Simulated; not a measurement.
# Cd: substituted relatives, part 2 of 3

Aim: put other elements on the sites of Cd (Cd → Sr; Cd → Fe), relax each crystal within the symmetry of the start, and see how size, gap and stability follow.

DFT PBE, scalar-relativistic, plane waves, PAW.

## 5. Variant: pseudopotentials.kind nc, pseudopotentials.accuracy standard, eigensolver.kind davidson

Contents of input.yaml:

```yaml
crystal:
  lattice:
    - [4.2641311753, 0.0, 0.0]
    - [-2.1320655877, 3.6928459228, 0.0]
    - [0.0, 0.0, 13.9829166457]
  atoms:
    - { symbol: Sr, position: [0.0, 0.0, 0.0] }
    - { symbol: Sr, position: [0.3333333333, 0.6666666667, 0.25] }
    - { symbol: Sr, position: [0.0, 0.0, 0.5] }
    - { symbol: Sr, position: [0.6666666667, 0.3333333333, 0.75] }
basis:
  ecutwfc: 420
kpoints:
  mp_grid: { grid: [12, 12, 4] }
hamiltonian:
  xc: pbe
  pseudopotentials: { kind: nc, accuracy: standard }
scf:
  occupations: { method: gaussian, width: 0.1 }
  eigensolver: { kind: davidson }
output:
  forces: true
  eigenvalues: true
  stress: true
```

Started as:

```bash
$ dft run input.yaml --threads 1 --pin off --max-ram 2560MiB --backend cpu --events-out ev --progress --plain --runs-dir out
```

The program printed (excerpt; [...] marks lines left out):

```text
Warning: basis.ecutwfc = 420 eV is below the records' recommended 925.187132 eV, and the density's cutoff is lower with it unless basis.ecutrho_ratio is high enough to keep the records' density cutoff: compare with a run at a higher cutoff
Warning: RAYON_NUM_THREADS=1 ignored (pool sized by the plan → 1); use --threads N
[...]
Pseudopotentials: kind: nc
Pseudopotential: Sr, nc, valence charge 10, recommended cutoff 925.187132 eV (normal), Sr.nc.paw (PseudoDojo's, or run here from an input of PseudoDojo's; its table is named by hamiltonian.pseudopotentials.accuracy)
[...]
E sigma→0 (E₀):  -3721.040098 eV
Entropy (-TS):   -0.024659 eV (-6.165 meV/atom)
Fermi energy:    5.159346 eV
[...]
--- Forces (eV/Å), atoms counted from 1 ---
  atom   1  Sr     0.00000000     0.00000000    -0.00000000
  atom   2  Sr     0.00000000     0.00000000    -0.00000000
  atom   3  Sr     0.00000000    -0.00000000     0.00000000
  atom   4  Sr    -0.00000000    -0.00000000     0.00000000
[...]
--- Stress (GPa, compression-positive) ---
       -0.060396       0.000000       0.000000
        0.000000      -0.060396      -0.000000
        0.000000      -0.000000      -0.081883
  P = ⅓ Tr σ = -0.0676 GPa (-0.676 kbar)
--- Band table (eV; the first three rows and the last of 57) ---
[...]
```

Run time: 26 s. Hardware: 1 thread of Arm Neoverse V2, shared host; peak memory 0.53 GiB.

| run | ending | energy change | pressure (GPa) | gap (eV) | force (eV/Å) | cycles | time |
| --- | --- | --- | --- | --- | --- | --- | --- |
| step 4 | converged | - | 0.0 | 0.00 | 0.00 | - | 75 s |
| variant | converged | not comparable | -0.1 | 0.00 | 0.00 | 7 | 26 s |

Total energies don't compare across a change of potentials; pressure, gap, moments and forces, where computed, barely move. The cutoff is far under what these potentials recommend, so these values carry a basis error that can be large.

## 6. Relaxation repeated from the new cell (Sr)

Contents of input.yaml:

```yaml
crystal:
  lattice:
    - [4.2641311753, 0.0, 0.0]
    - [-2.1320655877, 3.6928459228, 0.0]
    - [0.0, 0.0, 13.9829166457]
  atoms:
    - { symbol: Sr, position: [0.0, 0.0, 0.0] }
    - { symbol: Sr, position: [0.3333333333, 0.6666666667, 0.25] }
    - { symbol: Sr, position: [0.0, 0.0, 0.5] }
    - { symbol: Sr, position: [0.6666666667, 0.3333333333, 0.75] }
basis:
  ecutwfc: 420
kpoints:
  mp_grid: { grid: [12, 12, 4] }
hamiltonian:
  xc: pbe
scf:
  occupations: { method: gaussian, width: 0.1 }
output:
  forces: true
  stress: true
  eigenvalues: true
relax:
  adjacent_minimum: "off"
  f_tol: 0.01
  max_steps: 60
  cell: { stress_tol: 0.1 }
```

Started as:

```bash
$ dft run input.yaml --threads 1 --pin off --max-ram 2560MiB --backend cpu --events-out ev --progress --plain --runs-dir out
```

The program printed (excerpt; [...] marks lines left out):

```text
Warning: RAYON_NUM_THREADS=1 ignored (pool sized by the plan → 1); use --threads N
[...]
Pseudopotentials: kind: paw
Pseudopotential: Sr, paw, valence charge 10, recommended cutoff 420 eV (normal), Sr.paw
Functional definition: PBE
[...]
Crystal: 4 atoms, lattice volume = 220.186 Å³
Basis set: ecut = 420 eV, 4301 PW (Γ), exchange–correlation on 60×60×192 points (8 copies of the dense FFT grid, shifted against one another)
[...]
  cell:  # Å, volume = 220.1859 Å³
    - [4.264131175254392, 2.8867604295117152e-11, 0.0]
    - [-2.1320655876521957, 3.692845922825064, 0.0]
    - [0.0, 0.0, 13.9829166457]
  atoms:
    - { symbol: Sr, position: [0.0, 0.0, 0.0] }
    - { symbol: Sr, position: [0.3333333333333333, 0.6666666666666669, 0.25000000000000006] }
    - { symbol: Sr, position: [0.0, 0.0, 0.5000000000000001] }
    - { symbol: Sr, position: [0.6666666666666667, 0.3333333333333333, 0.7500000000000001] }
```

It took 30 s on 1 thread of Arm Neoverse V2, shared host; peak memory 0.6 GiB.

Step by step:

```
step  E - E(step 1) (eV/cell)  largest force component (eV/Å)  pressure (GPa)  volume (Å³)
   1                   0.0000                          0.0000            0.00       220.19
   2                   0.0000                          0.0000            0.00       220.19
```

Step 1 is the start. Step 2 repeats the geometry before it on a plane-wave basis chosen anew for that cell, so its energy need not be comparable with the rows above.

|  | before | after | change |
| --- | --- | --- | --- |
| a (Å) | 4.264 | 4.264 | 0.0 % |
| b (Å) | 4.264 | 4.264 | 0.0 % |
| c (Å) | 13.983 | 13.983 | 0.0 % |
| volume (Å³/atom) | 55.05 | 55.05 | 0.0 % |
| shortest distance (Å) | 4.264 | 4.264 | 0.0 % |
| space group (0.01 Å) | P6_3/mmc | P6_3/mmc | same |

The run keeps the 24 symmetry operations of the start, so it could not have lowered the symmetry.

## 7. Cd → Fe: the starting cell

Fe starts from the relaxed positions of Cd, with all lengths scaled by 0.943, a guess from tabulated radii. Atoms that may carry a moment start with parallel spins.

## 8. Quick check of gap, pressure and forces (Fe)

Contents of input.yaml:

```yaml
crystal:
  lattice:
    - [2.8585282926, 0.0, 0.0]
    - [-1.4292641463, 2.4755581188, 0.0]
    - [0.0, 0.0, 10.8790208545]
  atoms:
    - { symbol: Fe, position: [0.0, 0.0, 0.0], spin: 4.0 }
    - { symbol: Fe, position: [0.3333333333, 0.6666666667, 0.25], spin: 4.0 }
    - { symbol: Fe, position: [0.0, 0.0, 0.5], spin: 4.0 }
    - { symbol: Fe, position: [0.6666666667, 0.3333333333, 0.75], spin: 4.0 }
basis:
  ecutwfc: 420
kpoints:
  mp_grid: { grid: [6, 6, 2] }
hamiltonian:
  xc: pbe
scf:
  occupations: { method: gaussian, width: 0.1 }
  lower_state_search: "off"
output:
  forces: true
  stress: true
  eigenvalues: true
  populations: true
magnetization:
  spin_polarized: true
```

Started as:

```bash
$ dft run input.yaml --threads 1 --pin off --max-ram 2560MiB --backend cpu --events-out ev --progress --plain --runs-dir out
```

The program printed (excerpt; [...] marks lines left out):

```text
Warning: RAYON_NUM_THREADS=1 ignored (pool sized by the plan → 1); use --threads N
[...]
Pseudopotentials: kind: paw
Pseudopotential: Fe, paw, valence charge 16, recommended cutoff 420 eV (normal), Fe.paw
Functional definition: PBE
[...]
Crystal: 4 atoms, lattice volume = 76.985 Å³
Basis set: ecut = 420 eV, 1477 PW (Γ), exchange–correlation on 40×40×150 points (8 copies of the dense FFT grid, shifted against one another)
[...]
--- Stress (GPa, compression-positive) ---
      -26.840105       0.000000       0.000000
        0.000000     -26.840105       0.000000
        0.000000       0.000000     -26.802296
  P = ⅓ Tr σ = -26.8275 GPa (-268.275 kbar)
--- Band table (eV; the first three rows and the last of 28) ---
[...]
--- Löwdin populations: 4 sites ---
  site symbol       q [e]    m [muB]
     0     Fe     15.7463     2.9388
     1     Fe     15.7400     2.9502
     2     Fe     15.7463     2.9388
     3     Fe     15.7400     2.9502
  spilling = 0.016053 (of n_electrons = 64.000000)
```

It took 11 s on 1 thread of Arm Neoverse V2, shared host; peak memory 0.43 GiB.

By site:

| atom | moment in the atom's sphere (μB) | Löwdin electrons |
| --- | --- | --- |
| Fe1 | 2.93 | 15.75 |
| Fe2 | 2.95 | 15.74 |
| Fe3 | 2.93 | 15.75 |
| Fe4 | 2.95 | 15.74 |

The Löwdin counts miss 1.03 of the 64 electrons, which the atomic orbitals do not span, so they are no charges.

From the probe: pressure -26.8 GPa, largest force 0.00 eV/Å, gap on this mesh none (metal). With stress or forces this large, a rough relaxation on a coarse mesh goes ahead of the careful one.

## 9. Coarse relaxation (Fe)

Contents of input.yaml:

```yaml
crystal:
  lattice:
    - [2.8585282926, 0.0, 0.0]
    - [-1.4292641463, 2.4755581188, 0.0]
    - [0.0, 0.0, 10.8790208545]
  atoms:
    - { symbol: Fe, position: [0.0, 0.0, 0.0], spin: 3.23 }
    - { symbol: Fe, position: [0.3333333333, 0.6666666667, 0.25], spin: 3.24 }
    - { symbol: Fe, position: [0.0, 0.0, 0.5], spin: 3.23 }
    - { symbol: Fe, position: [0.6666666667, 0.3333333333, 0.75], spin: 3.24 }
basis:
  ecutwfc: 420
kpoints:
  mp_grid: { grid: [12, 12, 2] }
hamiltonian:
  xc: pbe
scf:
  occupations: { method: gaussian, width: 0.1 }
output:
  forces: true
  stress: true
  eigenvalues: true
  populations: true
magnetization:
  spin_polarized: true
relax:
  adjacent_minimum: "off"
  f_tol: 0.05
  max_steps: 60
  cell: { stress_tol: 0.5 }
```

Started as:

```bash
$ dft run input.yaml --threads 1 --pin off --max-ram 2560MiB --backend cpu --events-out ev --progress --plain --runs-dir out
```

The program printed:

```text
Warning: RAYON_NUM_THREADS=1 ignored (pool sized by the plan → 1); use --threads N
Engine: dft, aarch64-unknown-linux-gnu
Pseudopotentials: kind: paw
Pseudopotential: Fe, paw, valence charge 16, recommended cutoff 420 eV (normal), Fe.paw
Functional definition: PBE
  parameter kappa = 0.804
  parameter beta = 0.06672455060314922
  exchange = pbe_x(kappa = kappa, mu = beta*pi^2/3)
  correlation = pbe_c(beta = beta)
Crystal: 4 atoms, lattice volume = 76.985 Å³
Basis set: ecut = 420 eV, 1477 PW (Γ), exchange–correlation on 40×40×150 points (8 copies of the dense FFT grid, shifted against one another)
Bands: 47, of which v1, the nominal top of the filled ones, is band 32 counted from 1 (31 counted from 0)
Symmetry: 24 space group operations
Space group: P63/mmc (ITA 194), of the structure as read, at distance tolerance 4.3e-5 Å
Magnetic group: BNS 194.263 (UNI 1493), of the structure as read, at distance tolerance 4.3e-5 Å
k-points: 38 of 288
Non-local potential: Fe, projectors of the file, l = 0: 3, l = 1: 2, l = 2: 3, l = 3: 1
PAW form: soft (Blöchl's): semilocal exchange-correlation on the pseudo side does not see the compensation charge
PAW one-centre angular grid: Fe, 590 points (default); XC on 64 Gauss nodes
Initial density: superposition of atomic densities (chi_scale 0.1, normalization cell)
Starting moments: Σ|m| = 12.94 μB on 4 of 4 sites
Initial wavefunctions: pseudopotential atomic-orbital guess
Functional: x = pbe(κ = 0.804, μ = 0.2195149727645171), c = pbe(β = 0.06672455060314922)
iter 1 solved again at ethr=4.51e-4 eV; its pass at ethr=3.10e-3 eV (dr2=2.89e-1 eV) is discarded
SCF iter   1: F=—  HF=-17916.302700 eV  |F-HF|=—  |Δ(HF+E_count)|=         —  Δρ=3.84e-2 (↑1.87e-2 ↓3.84e-2)  dr2=2.90e-1  dr2_m=5.36e-1  M=12.717 μB ∫|m|=12.941 μB  β_m=0.30  ethr=4.51e-4  ⟨swp⟩=1.6  Hψ=15916  notcnv=0
Mixer restart at iter 1: flushing history
preconditioner: auto → Kerker (q_TF=auto, 2.646 Å⁻¹)  [metal: Δε(μ)=0.025 eV  Ē_g=6.424 eV  σ=0.100 eV  W_gap=0.14  n_scr=26 (ndim 8)  ℏωp=23.9 eV  f_vac=0.000  D(μ)=7.91/eV (n_scr^D=92)]
spin=Collinear: Kerker preconditioning applied to the charge; magnetization (m = ρ↑ − ρ↓) channel mixes plain (no charge-response kernel on spin).
SCF iter   2: F=—  HF=-17916.569436 eV  |F-HF|=—  |Δ(HF+E_count)|=         —  Δρ=4.33e-2 (↑1.50e-2 ↓4.33e-2)  dr2=5.71e-1  dr2_m=5.71e-1  M=12.885 μB ∫|m|=13.290 μB  β_m=1.00  ethr=4.51e-4  ⟨swp⟩=1.5  Hψ=3848  notcnv=0
SCF iter   3: F=—  HF=-17917.429126 eV  |F-HF|=—  |Δ(HF+E_count)|=   8.60e-1  Δρ=3.31e-2 (↑2.59e-2 ↓3.31e-2)  dr2=1.76e0  dr2_m=2.57e-2  M=12.258 μB ∫|m|=12.925 μB  β_m=0.30  ethr=7.81e-5  ⟨swp⟩=2.5  Hψ=7521  notcnv=0
SCF iter   4: F=—  HF=-17917.393226 eV  |F-HF|=—  |Δ(HF+E_count)|=   3.59e-2  Δρ=1.66e-2 (↑5.64e-3 ↓1.66e-2)  dr2=2.76e-1  dr2_m=3.29e-2  M=12.185 μB ∫|m|=12.895 μB  β_m=0.38  ethr=7.81e-5  ⟨swp⟩=2.4  Hψ=7619  notcnv=0  defer=241
SCF iter   5: F=—  HF=-17917.508236 eV  |F-HF|=—  |Δ(HF+E_count)|=   1.15e-1  Δρ=9.61e-3 (↑4.37e-3 ↓9.61e-3)  dr2=5.33e-2  dr2_m=2.79e-2  M=12.047 μB ∫|m|=12.811 μB  β_m=0.39  ethr=7.81e-5  ⟨swp⟩=2.1  Hψ=6577  notcnv=0  defer=306
SCF iter   6: F=—  HF=-17917.547043 eV  |F-HF|=—  |Δ(HF+E_count)|=   3.88e-2  Δρ=4.41e-3 (↑4.41e-3 ↓1.85e-3)  dr2=6.42e-3  dr2_m=3.80e-3  M=11.868 μB ∫|m|=12.709 μB  β_m=0.69  ethr=7.81e-5  ⟨swp⟩=2.0  Hψ=5745  notcnv=0  defer=314
SCF iter   7: F=—  HF=-17917.542843 eV  |F-HF|=—  |Δ(HF+E_count)|=   4.20e-3  Δρ=7.66e-4 (↑3.81e-4 ↓7.66e-4)  dr2=7.88e-4  dr2_m=8.81e-5  M=11.851 μB ∫|m|=12.708 μB  β_m=0.85  ethr=1.00e-5  ⟨swp⟩=2.0  Hψ=6687  notcnv=0  defer=314
SCF iter   8: F=—  HF=-17917.543347 eV  |F-HF|=—  |Δ(HF+E_count)|=   5.04e-4  Δρ=3.70e-4 (↑2.42e-4 ↓3.70e-4)  dr2=2.10e-4  dr2_m=8.99e-6  M=11.833 μB ∫|m|=12.702 μB  β_m=0.83  ethr=1.23e-6  ⟨swp⟩=2.0  Hψ=4645  notcnv=0  defer=314
SCF iter   9: F=—  HF=-17917.543364 eV  |F-HF|=—  |Δ(HF+E_count)|=   1.69e-5  Δρ=2.22e-4 (↑1.68e-4 ↓2.22e-4)  dr2=9.11e-5  dr2_m=2.12e-6  M=11.829 μB ∫|m|=12.700 μB  β_m=0.71  ethr=3.29e-7  ⟨swp⟩=2.1  Hψ=5033  notcnv=0  defer=314
SCF iter  10: F=—  HF=-17917.543350 eV  |F-HF|=—  |Δ(HF+E_count)|=   1.41e-5  Δρ=9.43e-5 (↑3.41e-5 ↓9.43e-5)  dr2=8.39e-6  dr2_m=1.41e-6  M=11.826 μB ∫|m|=12.699 μB  β_m=0.85  ethr=1.42e-7  ⟨swp⟩=2.1  Hψ=5077  notcnv=0  defer=314
SCF iter  11: F=—  HF=-17917.543358 eV  |F-HF|=—  |Δ(HF+E_count)|=   8.50e-6  Δρ=2.49e-5 (↑8.23e-6 ↓2.49e-5)  dr2=3.06e-7  dr2_m=1.70e-7  M=11.828 μB ∫|m|=12.700 μB  β_m=0.93  ethr=1.31e-8  ⟨swp⟩=2.0  Hψ=4891  notcnv=0  defer=314
SCF iter  12: F=—  HF=-17917.543358 eV  |F-HF|=—  |Δ(HF+E_count)|=   1.10e-7  Δρ=1.40e-5 (↑6.11e-6 ↓1.40e-5)  dr2=3.01e-7  dr2_m=2.81e-8  M=11.828 μB ∫|m|=12.700 μB  β_m=0.96  ethr=4.78e-10  ⟨swp⟩=2.0  Hψ=4518  notcnv=0  defer=314
SCF iter  13: F=—  HF=-17917.543358 eV  |F-HF|=—  |Δ(HF+E_count)|=   5.50e-9  Δρ=1.02e-5 (↑3.24e-6 ↓1.02e-5)  dr2=1.10e-7  dr2_m=1.20e-8  M=11.828 μB ∫|m|=12.700 μB  β_m=0.87  ethr=4.70e-10  ⟨swp⟩=2.0  Hψ=4535  notcnv=0  defer=314
SCF iter  14: F=—  HF=-17917.543358 eV  |F-HF|=—  |Δ(HF+E_count)|=  9.39e-10  Δρ=2.74e-6 (↑1.23e-6 ↓2.74e-6)  dr2=7.88e-9  dr2_m=1.33e-9  M=11.828 μB ∫|m|=12.700 μB  β_m=0.94  ethr=1.72e-10  ⟨swp⟩=2.1  Hψ=4859  notcnv=0  defer=314
SCF iter  15: F=-17917.543358 eV  HF=-17917.543358 eV  |F-HF|=1.01e-8  |Δ(HF+E_count)|=   1.03e-9  Δρ=2.40e-6 (↑8.16e-7 ↓2.40e-6)  dr2=1.03e-8  dr2_m=5.10e-10  M=11.828 μB ∫|m|=12.700 μB  ethr=1.23e-11  ⟨swp⟩=6.9  Hψ=12889  notcnv=0
SCF 1 converged in 15 iterations: F = -17917.543358 eV  dr2 = 1.03e-8
relax step   1: F+E_penalty+E_count = -17917.54335822 eV  Δ(F+E_penalty+E_count) = +0.000e0 eV  max|allowed force component| = 9.466e-30 eV/Å  Δτ_max = 0.0000 Å  P = -25.670 GPa  Ω = 76.985 Å³  (15 SCF iters, dr2 threshold 1.00e-7 eV, accepted)
[... from here on, the SCF cycles and remarks between the steps are left out ...]
relax step   2: F+E_penalty+E_count = -17919.07899991 eV  Δ(F+E_penalty+E_count) = -1.536e0 eV  max|allowed force component| = 2.371e-17 eV/Å  Δτ_max = 0.0000 Å  P = -24.417 GPa  Ω = 67.401 Å³  energy of the carried Pulay correction = +3.018e-3 eV  (12 SCF iters, dr2 threshold 4.00e-7 eV, accepted)
relax step   3: F+E_penalty+E_count = -17920.21750226 eV  Δ(F+E_penalty+E_count) = -1.139e0 eV  max|allowed force component| = 2.024e-17 eV/Å  Δτ_max = 0.0000 Å  P = -20.918 GPa  Ω = 59.670 Å³  energy of the carried Pulay correction = +5.766e-3 eV  (12 SCF iters, dr2 threshold 4.00e-7 eV, accepted)
relax step   4: F+E_penalty+E_count = -17920.94231177 eV  Δ(F+E_penalty+E_count) = -7.248e-1 eV  max|allowed force component| = 6.245e-17 eV/Å  Δτ_max = 0.0000 Å  P = -12.279 GPa  Ω = 53.354 Å³  energy of the carried Pulay correction = +8.258e-3 eV  (11 SCF iters, dr2 threshold 4.00e-7 eV, accepted)
relax step   5: F+E_penalty+E_count = -17921.21754038 eV  Δ(F+E_penalty+E_count) = -2.752e-1 eV  max|allowed force component| = 2.602e-17 eV/Å  Δτ_max = 0.0000 Å  P = -2.627 GPa  Ω = 48.838 Å³  energy of the carried Pulay correction = +1.020e-2 eV  (9 SCF iters, dr2 threshold 4.00e-7 eV, accepted)
relax step   6: F+E_penalty+E_count = -17921.22314666 eV  Δ(F+E_penalty+E_count) = -5.606e-3 eV  max|allowed force component| = 2.255e-17 eV/Å  Δτ_max = 0.0000 Å  P = +1.291 GPa  Ω = 47.580 Å³  energy of the carried Pulay correction = +1.076e-2 eV  (9 SCF iters, dr2 threshold 4.00e-7 eV, accepted)
relax step   7: F+E_penalty+E_count = -17921.22549395 eV  Δ(F+E_penalty+E_count) = -2.347e-3 eV  max|allowed force component| = 1.850e-17 eV/Å  Δτ_max = 0.0000 Å  P = -0.084 GPa  Ω = 47.973 Å³  energy of the carried Pulay correction = +1.059e-2 eV  (8 SCF iters, dr2 threshold 4.00e-7 eV, accepted)
relax step   8: F+E_penalty+E_count = -17921.21295760 eV  Δ(F+E_penalty+E_count) = +1.254e-2 eV  max|allowed force component| = 1.850e-17 eV/Å  Δτ_max = 0.0000 Å  P = -0.120 GPa  Ω = 47.973 Å³  stress off target by 1.74e-1 GPa  SCF on the basis re-selected at this cell (its energy is not comparable with the rows above)  (11 SCF iters)
basis re-selected at this cell: Δ(F+E_penalty+E_count) = +1.254e-2 eV, ΔP = -0.035 GPa vs the last step (what re-selecting the basis moved, of the pressure what is left beyond the Pulay correction that the steps carried, after the strain that the cell walked since its last selection, with what the two solves' SCF thresholds leave and, on support functions, any second-order correction that the steps lacked; it is no measure of the basis error at this ecutwfc). The dense FFT grid was sized anew with the basis: this SCF ran on 18×18×60 points, the steps before it on 20×20×75, so part of this shift can come from that change (see relax.cell in the input reference). This SCF's stress stands 1.74e-1 GPa from its target on what of the cell is left free (relax.cell.stress_tol is 5.00e-1 GPa) and its largest allowed force component is 1.85e-17 eV/Å (relax.f_tol is 5.00e-2 eV/Å): within both
SCF converged after 11 iterations
Magnetization: 10.1191 μB (37.0596 up, 26.9404 down)
Absolute magnetization: 10.5013 μB (∫|ρ↑−ρ↓|, with the PAW one-centre terms)
Spin contamination: 0.1609 ħ² per cell (⟨S²⟩ above its minimum at these occupations)
Per-site moments (μB) at R_I (Å): [(2.557285503811791, 1.0408299718864418), (2.5654104867100456, 1.0408299718864418), (2.5572855038117885, 1.0408299718864418), (2.5654104867100447, 1.0408299718864418)]
Free energy (F): -17921.212958 eV
Harris-Foulkes:  -17921.212958 eV  (|F-HF|=3.89e-10)
Internal energy: -17921.185641 eV  (E = F + TS)
E sigma→0 (E₀):  -17921.199299 eV
Entropy (-TS):   -0.027317 eV (-6.829 meV/atom)
Fermi energy:    17.537975 eV
--- Per-component energies (eV) ---
  E_band       = -909.850564
  E_kinetic    = 1396.209816
  E_local      = -8542.204307  (includes V_loc(G=0)·N_el)
  E_nonlocal   = 882.106372
  E_hartree    = 3580.164223
  E_xc         = -469.028023
  E_vxc        = -603.788663  (∫ρ·V_xc dr)
  E_paw        = -5469.758539  (= ΣΔE_a)
  E_vpaw       = -1202.504228  (= ΣTr[D̂ρ^β])
  E_aug_tail   = 0.003035  (compensation charges beyond the density's cutoff)
  E_ewald      = -9298.678219
  E_smearing   = -0.027317  (= −TS)
  E_closure    = 0.000000  (closes the sum)
  Σ components = -17921.212958   (vs F -17921.212958, Δ=0.00e0)
--- Forces (eV/Å), atoms counted from 1 ---
  atom   1  Fe     0.00000000    -0.00000000     0.00000000
  atom   2  Fe     0.00000000     0.00000000     0.00000000
  atom   3  Fe    -0.00000000    -0.00000000     0.00000000
  atom   4  Fe     0.00000000    -0.00000000     0.00000000
  max |Σ_I F_I| component: 9.25e-18 eV/Å
--- Stress (GPa, compression-positive) ---
       -0.092661       0.000000       0.000000
        0.000000      -0.092661       0.000000
        0.000000       0.000000      -0.173727
  P = ⅓ Tr σ = -0.1197 GPa (-1.197 kbar)
--- Band table (eV; the first three rows and the last of 76) ---
  k-point 0 ↑: bands = ["-70.6844", "-70.6648", "-70.6579", "-70.6383", "-36.8412", "-36.7172", "-36.6742", "-36.5504", "-36.5504", "-36.5481", "-36.5385", "-36.5385", "-36.5257", "-36.5257", "-36.5138", "-36.5138", "9.0687", "11.0049", "11.0321", "12.6387", "14.6949", "14.7575", "14.9617", "15.1139", "15.1139", "15.1682", "15.1682", "15.3362", "15.3362", "15.3969", "15.3969", "16.0401", "16.0401", "16.3813", "16.3813", "16.5423", "16.5423", "16.7878", "16.9141", "16.9141", "22.8755", "30.1611", "30.1824", "38.3590", "38.3674", "39.6432", "40.1113"]
[... 3 lines left out ...]
--- Relaxed structure (7 steps of the walk, 7 accepted, 1 SCFs on fresh bases) ---
  F+E_penalty+E_count = -17921.21295760 eV   max|allowed force component| = 1.850e-17 eV/Å   (the final SCF, on the basis selected at the relaxed cell)
  cell:  # Å, volume = 47.9734 Å³
    - [2.5232241742701618, 0.0, 0.0]
    - [-1.2616120871350809, 2.1851762343609735, 0.0]
    - [0.0, 0.0, 8.700771800222299]
  atoms:
    - { symbol: Fe, position: [-3.264361462523783e-35, 3.0643016698555714e-35, 5.7166438615456454e-36] }
    - { symbol: Fe, position: [0.33333333333333337, 0.6666666666666669, 0.25] }
    - { symbol: Fe, position: [1.287394521545289e-35, 1.3422147810111183e-35, 0.5] }
    - { symbol: Fe, position: [0.666666666666667, 0.3333333333333334, 0.7500000000000001] }
--- Löwdin populations: 4 sites ---
  site symbol       q [e]    m [muB]
     0     Fe     15.7818     2.5923
     1     Fe     15.7809     2.6016
     2     Fe     15.7818     2.5923
     3     Fe     15.7809     2.6016
  spilling = 0.013666 (of n_electrons = 64.000000)
```

Run time: 3 min. Hardware: 1 thread of Arm Neoverse V2, shared host; peak memory 0.55 GiB.

The steps of the relaxation:

```csv
step,energy from step 1 (eV/cell),largest force component (eV/Å),pressure (GPa),volume (Å³)
1,0.0000,0.0000,-25.67,76.98
2,-1.5356,0.0000,-24.42,67.40
3,-2.6741,0.0000,-20.92,59.67
4,-3.3990,0.0000,-12.28,53.35
5,-3.6742,0.0000,-2.63,48.84
6,-3.6798,0.0000,1.29,47.58
7,-3.6821,0.0000,-0.08,47.97
8,-3.6696,0.0000,-0.12,47.97
```

Step 1 is the start. Step 8 repeats the geometry before it on a plane-wave basis chosen anew for that cell, so its energy need not be comparable with the rows above.

|  | before | after | change |
| --- | --- | --- | --- |
| a (Å) | 2.859 | 2.523 | -11.7 % |
| b (Å) | 2.859 | 2.523 | -11.7 % |
| c (Å) | 10.879 | 8.701 | -20.0 % |
| volume (Å³/atom) | 19.25 | 11.99 | -37.7 % |
| shortest distance (Å) | 2.859 | 2.523 | -11.7 % |
| space group (0.01 Å) | P6_3/mmc | P6_3/mmc | same |

The run keeps the 24 symmetry operations of the start, so it could not have lowered the symmetry.

Site by site:

```
atom  moment in the atom's sphere (μB)  Löwdin electrons
 Fe1                              2.56             15.78
 Fe2                              2.57             15.78
 Fe3                              2.56             15.78
 Fe4                              2.57             15.78
```

The Löwdin counts miss 0.87 of the 64 electrons, which the atomic orbitals do not span, so they are no charges.

(Part 2 of 3 ends here.)
